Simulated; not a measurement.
# LaY4F: a trial structure relaxed, part 4 of 4

The task: take a trial cell of LaY4F to zero force and stress.

DFT PBE, scalar-relativistic, plane waves, PAW. The steps go on from the part before.

## (5) Changing settings: xc pbesol, occupations.method cold, occupations.width 0.001, f_tol 0.001, max_displacement 0.3, ecutwfc left out

File input.yaml:

```yaml
crystal:
  lattice:
    - [0.0, 5.5086639783, 5.5086639783]
    - [5.5086639783, 0.0, 5.5086639783]
    - [5.5086639783, 5.5086639783, 0.0]
  atoms:
    - { symbol: La, position: [0.5, 0.5, 0.5] }
    - { symbol: "Y", position: [0.3599300955, 0.3599300955, 0.9202097136] }
    - { symbol: "Y", position: [0.3599300955, 0.9202097136, 0.3599300955] }
    - { symbol: "Y", position: [0.9202097136, 0.3599300955, 0.3599300955] }
    - { symbol: "Y", position: [0.3599300955, 0.3599300955, 0.3599300955] }
    - { symbol: F, position: [0.0, 0.0, 0.0] }
kpoints:
  mp_grid: { grid: [6, 6, 6] }
hamiltonian:
  xc: pbesol
scf:
  occupations: { method: cold, width: 0.001 }
output:
  forces: true
  eigenvalues: true
  stress: true
relax:
  adjacent_minimum: "off"
  f_tol: 0.001
  max_steps: 80
  cell: { stress_tol: 0.05 }
  max_displacement: 0.3
```

On the command line:

```console
dft run input.yaml --threads 1 --pin off --max-ram 2560MiB --backend cpu --events-out ev --progress --plain --runs-dir out
```

Standard output:

```text
Warning: RAYON_NUM_THREADS=1 ignored (pool sized by the plan → 1); use --threads N
Engine: dft, aarch64-unknown-linux-gnu
Pseudopotentials: kind: paw
Pseudopotential: La, paw, valence charge 11, recommended cutoff 420 eV (normal), La.paw
Pseudopotential: Y, paw, valence charge 11, recommended cutoff 420 eV (normal), Y.paw
Pseudopotential: F, paw, valence charge 7, recommended cutoff 420 eV (normal), F.paw
Functional definition: PBEsol
  exchange = pbesol_x
  correlation = pbesol_c
Crystal: 6 atoms, lattice volume = 334.325 Å³
Basis set: ecut = 420 eV, 6423 PW (Γ), exchange–correlation on 108×108×108 points (8 copies of the dense FFT grid, shifted against one another)
Bands: 38, of which v1, the nominal top of the filled ones, is band 31 counted from 1 (30 counted from 0)
Symmetry: 24 space group operations
Space group: F-43m (ITA 216), of the structure as read, at distance tolerance 6.9e-5 Å
k-points: 16 of 216 (time reversal used)
Non-local potential: La, projectors of the file, l = 0: 3, l = 1: 2, l = 2: 2, l = 3: 3
Non-local potential: Y, projectors of the file, l = 0: 3, l = 1: 2, l = 2: 2, l = 3: 1
Non-local potential: F, projectors of the file, l = 0: 2, l = 1: 2, l = 2: 1
PAW form: soft (Blöchl's): semilocal exchange-correlation on the pseudo side does not see the compensation charge
PAW frozen core: La, regenerated for the run's functional, and the local potential with it (the file was generated under x = pbe(κ = 0.804, μ = 0.2195149727645171), c = pbe(β = 0.06672455060314922))
PAW frozen core: Y, regenerated for the run's functional, and the local potential with it (the file was generated under x = pbe(κ = 0.804, μ = 0.2195149727645171), c = pbe(β = 0.06672455060314922))
PAW frozen core: F, regenerated for the run's functional, and the local potential with it (the file was generated under x = pbe(κ = 0.804, μ = 0.2195149727645171), c = pbe(β = 0.06672455060314922))
PAW one-centre angular grid: La, 590 points (default); XC on 64 Gauss nodes
PAW one-centre angular grid: Y, 590 points (default); XC on 64 Gauss nodes
PAW one-centre angular grid: F, 110 points (default); XC on 64 Gauss nodes
Initial density: superposition of atomic densities (neutral atoms: chi_scale 0, normalization atom), corrected by the library's trained network
Initial wavefunctions: pseudopotential atomic-orbital guess
Functional: x = pbesol(κ = 0.804, μ = 0.12345679012345678), c = pbesol(β = 0.046)
SCF iter   1: F=—  HF=-22131.272007 eV  |F-HF|=—  |Δ(HF+E_count)|=         —  Δρ=2.05e-2  dr2=7.22e0  ethr=1.77e-3  ⟨swp⟩=8.9  Hψ=3122  notcnv=0
preconditioner: auto → Resta (q_TF=auto, 2.060 Å⁻¹)  ε∞=34.2  [insulator: Δε(μ)=0.275 eV  Ē_g=1.577 eV  σ=0.001 eV  W_gap=1.00  n_scr=58 (ndim 8)  ℏωp=9.1 eV  f_vac=0.171  D(μ)=0.00/eV (n_scr^D=0)  ε∞_Penn≈34.2  vacuum switching on, ρ_ref=1.8e-4 e/Å³]
SCF iter   2: F=—  HF=-22130.490354 eV  |F-HF|=—  |Δ(HF+E_count)|=   7.82e-1  S|Δr|=    0.00e0  Δρ=6.20e-3  dr2=1.42e-1  ethr=1.77e-3  ⟨swp⟩=4.4  Hψ=1270  notcnv=0  defer=29
SCF iter   3: F=—  HF=-22130.473964 eV  |F-HF|=—  |Δ(HF+E_count)|=   1.64e-2  S|Δr|=    0.00e0  Δρ=4.15e-3  dr2=7.11e-2  ethr=2.29e-4  ⟨swp⟩=3.1  Hψ=923  notcnv=0  defer=29
SCF iter   4: F=—  HF=-22130.473615 eV  |F-HF|=—  |Δ(HF+E_count)|=   3.50e-4  S|Δr|=    0.00e0  Δρ=3.12e-3  dr2=3.66e-2  ethr=1.15e-4  ⟨swp⟩=2.0  Hψ=1043  notcnv=0  defer=29
SCF iter   5: F=—  HF=-22130.475208 eV  |F-HF|=—  |Δ(HF+E_count)|=   1.59e-3  S|Δr|=    0.00e0  Δρ=9.05e-4  dr2=4.44e-3  ethr=5.90e-5  ⟨swp⟩=2.0  Hψ=812  notcnv=0  defer=29
SCF iter   6: F=—  HF=-22130.479572 eV  |F-HF|=—  |Δ(HF+E_count)|=   4.36e-3  S|Δr|=    0.00e0  Δρ=3.56e-4  dr2=1.14e-3  ethr=7.16e-6  ⟨swp⟩=3.0  Hψ=1085  notcnv=0  defer=29
SCF iter   7: F=—  HF=-22130.481529 eV  |F-HF|=—  |Δ(HF+E_count)|=   1.96e-3  S|Δr|=    0.00e0  Δρ=2.13e-4  dr2=5.38e-4  ethr=1.84e-6  ⟨swp⟩=3.6  Hψ=993  notcnv=0  defer=29
SCF iter   8: F=—  HF=-22130.482678 eV  |F-HF|=—  |Δ(HF+E_count)|=   1.15e-3  S|Δr|=    0.00e0  Δρ=1.52e-4  dr2=1.46e-4  ethr=8.68e-7  ⟨swp⟩=3.9  Hψ=1290  notcnv=0  defer=29
SCF iter   9: F=—  HF=-22130.482699 eV  |F-HF|=—  |Δ(HF+E_count)|=   2.09e-5  S|Δr|=    0.00e0  Δρ=6.09e-5  dr2=3.59e-5  ethr=2.36e-7  ⟨swp⟩=2.9  Hψ=904  notcnv=0  defer=29
SCF iter  10: F=—  HF=-22130.482626 eV  |F-HF|=—  |Δ(HF+E_count)|=   7.34e-5  S|Δr|=    0.00e0  Δρ=1.91e-5  dr2=4.22e-6  ethr=5.79e-8  ⟨swp⟩=2.6  Hψ=1087  notcnv=0  defer=29
SCF iter  11: F=—  HF=-22130.482630 eV  |F-HF|=—  |Δ(HF+E_count)|=   3.85e-6  S|Δr|=    0.00e0  Δρ=7.42e-6  dr2=5.42e-7  ethr=6.81e-9  ⟨swp⟩=2.8  Hψ=845  notcnv=0  defer=29
SCF iter  12: F=—  HF=-22130.482630 eV  |F-HF|=—  |Δ(HF+E_count)|=   2.09e-7  S|Δr|=    0.00e0  Δρ=7.19e-6  dr2=3.40e-7  ethr=8.74e-10  ⟨swp⟩=2.0  Hψ=781  notcnv=0  defer=29
SCF iter  13: F=—  HF=-22130.482630 eV  |F-HF|=—  |Δ(HF+E_count)|=   1.15e-7  S|Δr|=    0.00e0  Δρ=7.77e-6  dr2=1.78e-7  ethr=5.49e-10  ⟨swp⟩=2.0  Hψ=802  notcnv=0  defer=29
SCF iter  14: F=-22130.482630 eV  HF=-22130.482630 eV  |F-HF|=9.24e-10  |Δ(HF+E_count)|=   1.63e-8  S|Δr|=    0.00e0  Δρ=1.47e-6  dr2=1.39e-8  ethr=1.61e-10  ⟨swp⟩=17.0  Hψ=2899  notcnv=0
SCF 1 converged in 14 iterations: F = -22130.482630 eV  dr2 = 1.39e-8
relax step   1: F+E_penalty+E_count = -22130.48262982 eV  Δ(F+E_penalty+E_count) = +0.000e0 eV  max|allowed force component| = 7.229e-2 eV/Å  Δτ_max = 0.0000 Å  P = -0.658 GPa  Ω = 334.325 Å³  (14 SCF iters, dr2 threshold 1.00e-7 eV, accepted)
Crystal: 6 atoms, lattice volume = 323.319 Å³
Basis set: ecut = 420 eV, 6303 PW (Γ), exchange–correlation on 108×108×108 points (8 copies of the dense FFT grid, shifted against one another)
Initial density: handed on by an earlier stage of this run
Initial wavefunctions: those handed on with the density
iter 1 solved again at ethr=1.31e-3 eV; its pass at ethr=3.10e-3 eV (dr2=8.13e-1 eV) is discarded
SCF iter   1: F=—  HF=-22130.592856 eV  |F-HF|=—  |Δ(HF+E_count)|=         —  Δρ=1.21e-2  dr2=8.05e-1  ethr=1.31e-3  ⟨swp⟩=1.2  Hψ=3226  notcnv=0
preconditioner: auto → Resta (q_TF=auto, 2.072 Å⁻¹)  ε∞=37.5  [insulator: Δε(μ)=0.185 eV  Ē_g=1.530 eV  σ=0.001 eV  W_gap=1.00  n_scr=58 (ndim 8)  ℏωp=9.2 eV  f_vac=0.175  D(μ)=0.00/eV (n_scr^D=0)  ε∞_Penn≈37.5]
SCF iter   2: F=—  HF=-22130.623606 eV  |F-HF|=—  |Δ(HF+E_count)|=   3.07e-2  S|Δr|=    0.00e0  Δρ=1.60e-2  dr2=6.21e-1  ethr=1.30e-3  ⟨swp⟩=2.1  Hψ=949  notcnv=0
SCF iter   3: F=—  HF=-22130.524752 eV  |F-HF|=—  |Δ(HF+E_count)|=   9.89e-2  S|Δr|=    0.00e0  Δρ=4.84e-3  dr2=6.47e-2  ethr=1.00e-3  ⟨swp⟩=2.0  Hψ=1025  notcnv=0  defer=5
SCF iter   4: F=—  HF=-22130.517597 eV  |F-HF|=—  |Δ(HF+E_count)|=   7.16e-3  S|Δr|=    0.00e0  Δρ=3.49e-3  dr2=6.32e-2  ethr=1.04e-4  ⟨swp⟩=2.2  Hψ=890  notcnv=0  defer=28
SCF iter   5: F=—  HF=-22130.511117 eV  |F-HF|=—  |Δ(HF+E_count)|=   6.48e-3  S|Δr|=    0.00e0  Δρ=1.24e-3  dr2=1.16e-2  ethr=1.02e-4  ⟨swp⟩=1.8  Hψ=755  notcnv=0  defer=29
SCF iter   6: F=—  HF=-22130.510121 eV  |F-HF|=—  |Δ(HF+E_count)|=   9.96e-4  S|Δr|=    0.00e0  Δρ=7.90e-4  dr2=3.68e-3  ethr=1.87e-5  ⟨swp⟩=3.1  Hψ=973  notcnv=0  defer=29
SCF iter   7: F=—  HF=-22130.509753 eV  |F-HF|=—  |Δ(HF+E_count)|=   3.68e-4  S|Δr|=    0.00e0  Δρ=1.77e-4  dr2=1.86e-4  ethr=5.94e-6  ⟨swp⟩=2.0  Hψ=983  notcnv=0  defer=29
SCF iter   8: F=—  HF=-22130.509696 eV  |F-HF|=—  |Δ(HF+E_count)|=   5.68e-5  S|Δr|=    0.00e0  Δρ=4.63e-5  dr2=1.37e-5  ethr=3.01e-7  ⟨swp⟩=2.0  Hψ=933  notcnv=0  defer=29
SCF iter   9: F=—  HF=-22130.509707 eV  |F-HF|=—  |Δ(HF+E_count)|=   1.04e-5  S|Δr|=    0.00e0  Δρ=1.12e-5  dr2=7.69e-7  ethr=2.22e-8  ⟨swp⟩=2.0  Hψ=836  notcnv=0  defer=29
SCF iter  10: F=-22130.509709 eV  HF=-22130.509709 eV  |F-HF|=2.75e-7  |Δ(HF+E_count)|=   2.03e-6  S|Δr|=    0.00e0  Δρ=3.04e-6  dr2=1.32e-7  ethr=9.68e-10  ⟨swp⟩=12.2  Hψ=2914  notcnv=0
SCF 2 converged in 10 iterations: F = -22130.509709 eV  dr2 = 1.32e-7
relax step   2: F+E_penalty+E_count = -22130.50970893 eV  Δ(F+E_penalty+E_count) = -2.708e-2 eV  max|allowed force component| = 5.722e-2 eV/Å  Δτ_max = 0.0042 Å  P = -0.080 GPa  Ω = 323.319 Å³  energy of the carried Pulay correction = +3.019e-3 eV  (10 SCF iters, dr2 threshold 6.00e-7 eV, accepted)
Crystal: 6 atoms, lattice volume = 322.868 Å³
iter 1 solved again at ethr=3.94e-4 eV; its pass at ethr=3.10e-3 eV (dr2=2.44e-1 eV) is discarded
SCF iter   1: F=—  HF=-22130.541161 eV  |F-HF|=—  |Δ(HF+E_count)|=         —  Δρ=3.93e-3  dr2=2.57e-1  ethr=3.94e-4  ⟨swp⟩=1.3  Hψ=2741  notcnv=0
preconditioner: auto → Resta (q_TF=auto, 2.072 Å⁻¹)  ε∞=31.7  [insulator: Δε(μ)=0.161 eV  Ē_g=1.667 eV  σ=0.001 eV  W_gap=1.00  n_scr=58 (ndim 8)  ℏωp=9.2 eV  f_vac=0.179  D(μ)=0.00/eV (n_scr^D=0)  ε∞_Penn≈31.7]
SCF iter   2: F=—  HF=-22130.511222 eV  |F-HF|=—  |Δ(HF+E_count)|=   2.99e-2  S|Δr|=    0.00e0  Δρ=8.63e-4  dr2=2.51e-3  ethr=3.94e-4  ⟨swp⟩=3.1  Hψ=958  notcnv=0
SCF iter   3: F=—  HF=-22130.510821 eV  |F-HF|=—  |Δ(HF+E_count)|=   4.01e-4  S|Δr|=    0.00e0  Δρ=5.57e-4  dr2=1.38e-3  ethr=4.05e-6  ⟨swp⟩=3.2  Hψ=1052  notcnv=0
SCF iter   4: F=—  HF=-22130.510728 eV  |F-HF|=—  |Δ(HF+E_count)|=   9.23e-5  S|Δr|=    0.00e0  Δρ=6.49e-4  dr2=1.16e-3  ethr=2.23e-6  ⟨swp⟩=3.0  Hψ=1007  notcnv=0
SCF iter   5: F=—  HF=-22130.510561 eV  |F-HF|=—  |Δ(HF+E_count)|=   1.67e-4  S|Δr|=    0.00e0  Δρ=8.33e-5  dr2=4.98e-5  ethr=1.88e-6  ⟨swp⟩=2.1  Hψ=946  notcnv=0
SCF iter   6: F=—  HF=-22130.510466 eV  |F-HF|=—  |Δ(HF+E_count)|=   9.59e-5  S|Δr|=    0.00e0  Δρ=4.45e-5  dr2=1.89e-5  ethr=8.04e-8  ⟨swp⟩=3.2  Hψ=1140  notcnv=0
SCF iter   7: F=—  HF=-22130.510464 eV  |F-HF|=—  |Δ(HF+E_count)|=   1.25e-6  S|Δr|=    0.00e0  Δρ=1.82e-5  dr2=3.17e-6  ethr=3.05e-8  ⟨swp⟩=3.0  Hψ=958  notcnv=0
SCF iter   8: F=-22130.510465 eV  HF=-22130.510465 eV  |F-HF|=6.55e-8  |Δ(HF+E_count)|=   9.24e-7  S|Δr|=    0.00e0  Δρ=5.78e-6  dr2=2.02e-7  ethr=3.30e-10  ⟨swp⟩=4.0  Hψ=3014  notcnv=0
SCF 3 converged in 8 iterations: F = -22130.510465 eV  dr2 = 2.02e-7
relax step   3: F+E_penalty+E_count = -22130.51046527 eV  Δ(F+E_penalty+E_count) = -7.563e-4 eV  max|allowed force component| = 4.960e-2 eV/Å  Δτ_max = 0.0194 Å  P = +0.046 GPa  Ω = 322.868 Å³  energy of the carried Pulay correction = +3.144e-3 eV  (8 SCF iters, dr2 threshold 2.05e-7 eV, accepted)
[... 12 lines left out ...]
relax step   4: F+E_penalty+E_count = -22130.51200473 eV  Δ(F+E_penalty+E_count) = -1.539e-3 eV  max|allowed force component| = 7.421e-4 eV/Å  Δτ_max = 0.0092 Å  P = -0.004 GPa  Ω = 322.845 Å³  energy of the carried Pulay correction = +3.151e-3 eV  (8 SCF iters, dr2 threshold 1.54e-7 eV, accepted)
Initial wavefunctions: pseudopotential atomic-orbital guess (no wavefunctions were taken with the density)
iter 1 solved again at ethr=9.16e-6 eV; its pass at ethr=3.10e-3 eV (dr2=5.68e-3 eV) is discarded
SCF iter   1: F=—  HF=-22130.509513 eV  |F-HF|=—  |Δ(HF+E_count)|=         —  Δρ=9.00e-5  dr2=3.94e-6  ethr=9.16e-6  ⟨swp⟩=4.2  Hψ=4403  notcnv=0
eigensolver tolerance schedule: the retry pair's looser diagonalisation over-reported the residual by 1438.61 of it (diagonalisation noise at an unbounded share of the residual, at the tolerance the schedule requests for it); recorded, not acted on — ethr = c·dr2/N_el stays at c = 1.0e-1
preconditioner: auto → Resta (q_TF=auto, 2.072 Å⁻¹)  ε∞=32.2  [insulator: Δε(μ)=0.074 eV  Ē_g=1.655 eV  σ=0.001 eV  W_gap=1.00  n_scr=58 (ndim 8)  ℏωp=9.2 eV  f_vac=0.179  D(μ)=0.00/eV (n_scr^D=0)  ε∞_Penn≈32.2]
SCF iter   2: F=—  HF=-22130.509418 eV  |F-HF|=—  |Δ(HF+E_count)|=   9.54e-5  S|Δr|=    0.00e0  Δρ=4.68e-5  dr2=4.95e-6  ethr=6.36e-9  ⟨swp⟩=3.4  Hψ=1596  notcnv=0
SCF iter   3: F=—  HF=-22130.509419 eV  |F-HF|=—  |Δ(HF+E_count)|=   6.26e-7  S|Δr|=    0.00e0  Δρ=3.42e-5  dr2=1.19e-6  ethr=6.36e-9  ⟨swp⟩=2.0  Hψ=770  notcnv=0
SCF iter   4: F=—  HF=-22130.509419 eV  |F-HF|=—  |Δ(HF+E_count)|=   3.66e-7  S|Δr|=    0.00e0  Δρ=3.62e-6  dr2=2.52e-8  ethr=1.93e-9  ⟨swp⟩=2.0  Hψ=763  notcnv=0
SCF iter   5: F=—  HF=-22130.509419 eV  |F-HF|=—  |Δ(HF+E_count)|=   2.16e-8  S|Δr|=    0.00e0  Δρ=1.18e-6  dr2=9.39e-9  ethr=4.06e-11  ⟨swp⟩=2.1  Hψ=904  notcnv=0
SCF iter   6: F=—  HF=-22130.509419 eV  |F-HF|=—  |Δ(HF+E_count)|=   7.61e-9  S|Δr|=    0.00e0  Δρ=5.74e-7  dr2=4.49e-9  ethr=1.51e-11  ⟨swp⟩=2.0  Hψ=821  notcnv=0
SCF iter   7: F=—  HF=-22130.509419 eV  |F-HF|=—  |Δ(HF+E_count)|=   2.44e-9  S|Δr|=    0.00e0  Δρ=2.75e-7  dr2=9.90e-10  ethr=7.25e-12  ⟨swp⟩=2.0  Hψ=845  notcnv=0
SCF iter   8: F=—  HF=-22130.509419 eV  |F-HF|=—  |Δ(HF+E_count)|=  6.84e-10  S|Δr|=    0.00e0  Δρ=1.22e-7  dr2=1.56e-10  ethr=1.60e-12  ⟨swp⟩=2.1  Hψ=837  notcnv=0
SCF iter   9: F=-22130.509419 eV  HF=-22130.509419 eV  |F-HF|=1.82e-11  |Δ(HF+E_count)|=  1.16e-10  S|Δr|=    0.00e0  Δρ=5.16e-8  dr2=3.60e-11  ethr=1.00e-12  ⟨swp⟩=5.5  Hψ=2176  notcnv=0
SCF 5 converged in 9 iterations: F = -22130.509419 eV  dr2 = 3.60e-11
relax step   5: F+E_penalty+E_count = -22130.50941909 eV  Δ(F+E_penalty+E_count) = +2.586e-3 eV  max|allowed force component| = 7.601e-4 eV/Å  Δτ_max = 0.0000 Å  P = -0.019 GPa  Ω = 322.845 Å³  stress off target by 1.92e-2 GPa  SCF on the basis re-selected at this cell (its energy is not comparable with the rows above)  (9 SCF iters)
basis re-selected at this cell: Δ(F+E_penalty+E_count) = +2.586e-3 eV, ΔP = -0.015 GPa vs the last step (what re-selecting the basis moved, of the pressure what is left beyond the Pulay correction that the steps carried, after the strain that the cell walked since its last selection, with what the two solves' SCF thresholds leave and, on support functions, any second-order correction that the steps lacked; it is no measure of the basis error at this ecutwfc). This SCF's stress stands 1.92e-2 GPa from its target on what of the cell is left free (relax.cell.stress_tol is 5.00e-2 GPa) and its largest allowed force component is 7.60e-4 eV/Å (relax.f_tol is 1.00e-3 eV/Å): within both
SCF converged after 9 iterations
Stability not checked: this state was not tested for a lower state beside it, because cold or Methfessel-Paxton smearing, or corrected tetrahedra, fill the levels in a way that the test cannot read (fill_not_monotonic; see scf.lower_state_search)
Free energy (F): -22130.509419 eV
Harris-Foulkes:  -22130.509419 eV  (|F-HF|=1.82e-11)
Internal energy: -22130.509419 eV  (E = F + TS)
E sigma→0 (E₀):  -22130.509419 eV
Fermi energy:    3.161749 eV
Step filling:    the computed levels leave a gap of 0.0735 eV = 73.5 smearing widths at the electron count; against every level under it full and every level over it empty, smearing changes F+E_penalty+E_count by +0.00e0 meV and its σ→0 estimate by +0.00e0 meV
--- Per-component energies (eV) ---
  E_band       = -918.227224
  E_kinetic    = 1633.367562
  E_local      = -5961.795602  (includes V_loc(G=0)·N_el)
  E_nonlocal   = 379.084229
  E_hartree    = 2208.343667
  E_xc         = -901.769923
  E_vxc        = -1038.879527  (∫ρ·V_xc dr)
  E_paw        = -16615.102903  (= ΣΔE_a)
  E_vpaw       = -346.693034  (= ΣTr[D̂ρ^β])
  E_aug_tail   = 0.002008  (compensation charges beyond the density's cutoff)
  E_ewald      = -2873.445500
  E_core_change = 0.807043  (= ΣΔE_core)
  E_smearing   = -0.000000  (= −TS)
  E_closure    = -0.000000  (closes the sum)
  Σ components = -22130.509419   (vs F -22130.509419, Δ=0.00e0)
--- Forces (eV/Å), atoms counted from 1 ---
  atom   1  La     0.00000000     0.00000000     0.00000000
  atom   2  Y     -0.00076009    -0.00076009     0.00076009
  atom   3  Y     -0.00076009     0.00076009    -0.00076009
  atom   4  Y      0.00076009    -0.00076009    -0.00076009
  atom   5  Y      0.00076009     0.00076009     0.00076009
  atom   6  F     -0.00000000    -0.00000000     0.00000000
  max |Σ_I F_I| component: 4.59e-17 eV/Å
--- Stress (GPa, compression-positive) ---
       -0.019180      -0.000000      -0.000000
       -0.000000      -0.019180       0.000000
       -0.000000       0.000000      -0.019180
  P = ⅓ Tr σ = -0.0192 GPa (-0.192 kbar)
--- Band table (eV; the first three rows and the last of 16) ---
  k-point 0: bands = ["-39.8848", "-39.8333", "-39.8333", "-39.8333", "-28.7389", "-20.1334", "-20.1334", "-20.1334", "-20.0230", "-20.0230", "-19.8782", "-19.8782", "-19.8782", "-19.8610", "-19.8465", "-19.8465", "-19.8465", "-16.4216", "-12.3613", "-12.3613", "-12.3613", "0.7110", "1.7810", "1.7810", "1.7810", "2.2966", "2.2966", "2.7085", "2.7434", "2.7434", "2.7434", "3.4249", "3.4249", "3.4249", "4.3339", "4.3339", "4.3339", "4.9701"]
  k-point 1: bands = ["-39.8831", "-39.8350", "-39.8333", "-39.8333", "-28.7383", "-20.1545", "-20.1263", "-20.1263", "-20.0217", "-20.0217", "-19.9720", "-19.8845", "-19.8845", "-19.8782", "-19.8494", "-19.8494", "-19.7110", "-16.4216", "-12.3668", "-12.3596", "-12.3596", "0.7890", "1.7785", "1.7785", "1.7871", "2.3035", "2.3035", "2.4808", "2.7980", "2.7980", "2.8349", "3.4313", "3.4706", "3.4706", "4.1456", "4.1456", "4.3679", "4.8515"]
  k-point 2: bands = ["-39.8793", "-39.8389", "-39.8333", "-39.8333", "-28.7372", "-20.2071", "-20.1110", "-20.1110", "-20.0235", "-20.0177", "-20.0177", "-19.9016", "-19.9016", "-19.8782", "-19.8530", "-19.8530", "-19.5999", "-16.4216", "-12.3778", "-12.3562", "-12.3562", "0.9676", "1.7755", "1.7755", "1.7868", "2.3024", "2.3097", "2.3097", "2.7891", "2.9591", "2.9591", "3.3633", "3.5122", "3.5122", "3.9269", "3.9269", "4.2776", "4.5475"]
  k-point 15: bands = ["-39.8736", "-39.8447", "-39.8333", "-39.8333", "-28.7359", "-20.2859", "-20.0697", "-20.0670", "-20.0255", "-20.0251", "-20.0108", "-19.9382", "-19.9132", "-19.8912", "-19.8767", "-19.8671", "-19.5001", "-16.4216", "-12.3977", "-12.3492", "-12.3483", "1.2613", "1.7229", "1.7489", "1.8178", "2.0691", "2.3707", "2.6087", "2.7602", "2.7902", "2.9825", "3.1978", "3.3436", "3.7061", "3.7662", "4.0067", "4.4077", "4.4123"]
--- Relaxed structure (4 steps of the walk, 4 accepted, 1 SCFs on fresh bases) ---
  F+E_penalty+E_count = -22130.50941909 eV   max|allowed force component| = 7.601e-4 eV/Å   (the final SCF, on the basis selected at the relaxed cell)
  cell:  # Å, volume = 322.8445 Å³
    - [1.4203349541696458e-33, 5.44487380423081, 5.44487380423081]
    - [5.44487380423081, 3.0635924347784732e-33, 5.44487380423081]
    - [5.44487380423081, 5.44487380423081, 1.5923037602798717e-33]
  atoms:
    - { symbol: La, position: [0.5, 0.5, 0.5] }
    - { symbol: Y, position: [0.36024270737984665, 0.36024270737984665, 0.9192718778604605] }
    - { symbol: Y, position: [0.36024270737984665, 0.9192718778604605, 0.36024270737984665] }
    - { symbol: Y, position: [0.9192718778604605, 0.36024270737984665, 0.36024270737984665] }
    - { symbol: Y, position: [0.36024270737984665, 0.36024270737984665, 0.36024270737984665] }
    - { symbol: F, position: [9.184822596180774e-20, 3.9363525412203206e-20, -1.3121175137401133e-20] }
```

Wall time 2 min (1 thread of Arm Neoverse V2, shared host); peak memory 0.58 GiB.

```
    run     ending   energy change  pressure (GPa)  gap (eV)  force (eV/Å)  cycles     time
 step 4  converged               -             0.0      0.06          0.00       -  2.1 min
variant  converged  not comparable             0.0      0.07          0.00      49    2 min
```

A change of functional puts the total energy on another scale; the final volume goes from 339.36 to 322.84 Å³. The smearing and walk settings changed too.

## (6) Summary of results

This closing draws on all 4 parts. Changes of volume or cell count from the first structure of part 1.

```
                                                              quantity                                                                         value
                                symmetry at the end (tolerance 0.02 Å)                                                   space group F-43m (No. 216)
                                                     conventional cell  a = 11.072 Å, b = 11.072 Å, c = 11.072 Å, α = 90.00°, β = 90.00°, γ = 90.00°
                                                                volume                                                                 56.56 Å³/atom
energy over the elements (uncorrected; H, N, O, F and Cl as molecules)                                                                 +1.37 eV/atom
                                                       gap on the mesh                                                                       0.06 eV
```

What this shows: The space group F-43m (No. 216) is kept, and the volume per atom grows by 144.1 % from the first guess. With a positive formation energy it can't be a ground state. No finished test with a distortion of lower symmetry is shown, so the end may be a saddle point. These runs have no spin-orbit coupling; with La it would split and shift bands. Where forces pass 15 eV/Å atoms stand far too close, the PAW spheres overlap strongly and those numbers are rough.
